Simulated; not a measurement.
The system is HCl.

```
Cl H
1.0
    -2.12537    2.87418    2.17190
     2.12537   -2.87418    2.17190
     2.12537    2.87418   -2.17190
Cl H
1 1
Direct
  0.98148 0.98148 0.00000
  0.68652 0.68652 0.00000
```

The cell comes from a database or a generator and needn't be the stable form of this composition.

| Item | Value |
| --- | --- |
| Program | unnamed code |
| Task | single point |
| Functional | PBE |
| Potentials or basis | built-in PAW |
| Cutoff | 420 eV (not typed: the program's choice for these potentials) |
| k mesh | 9 × 9 × 9 |
| Occupations | fermi-dirac, width 0.05 eV |
| Spin | no spin polarisation |

On this cell: pressure 0.5 GPa; largest force 0.274 eV/Å; band gap on the k mesh 5.15 eV, direct.

The same run follows on a disturbed copy (atoms moved at random, drawn with an rms of 0.05 Å):

```
CELL_PARAMETERS angstrom
-2.12537 2.87418 2.17190
2.12537 -2.87418 2.17190
2.12537 2.87418 -2.17190
ATOMIC_POSITIONS crystal
Cl 0.98282 0.98146 0.99659
H 0.69319 0.70114 0.00718
```

Task: What changes?

Result: The energy moves by +5.7 meV/atom; pressure 1.3 GPa; largest force 0.921 eV/Å; band gap on the k mesh 5.26 eV, direct.

Forces in eV/Å, atoms in the order of the input:
```
Cl  -0.041 -0.003  0.920
H    0.041  0.003 -0.920
```

Stress tensor (GPa, compression positive):
```
 0.16  0.00 -0.11
 0.00 -0.10 -0.01
-0.11 -0.01  3.94
```


A k mesh can miss the band edges.

Of two timed runs behind this (PBE single point; inputs of 2 atoms), the shorter needed 2.4 s of wall time and the longer 6.5 s, on 2 threads of Arm Neoverse V1. Launch command: `dft run input.yaml --threads 2 --pin off --max-ram 5120MiB --backend cpu --events-out ev --progress --plain --runs-dir out`. The hosts were shared, and the program was a development build.
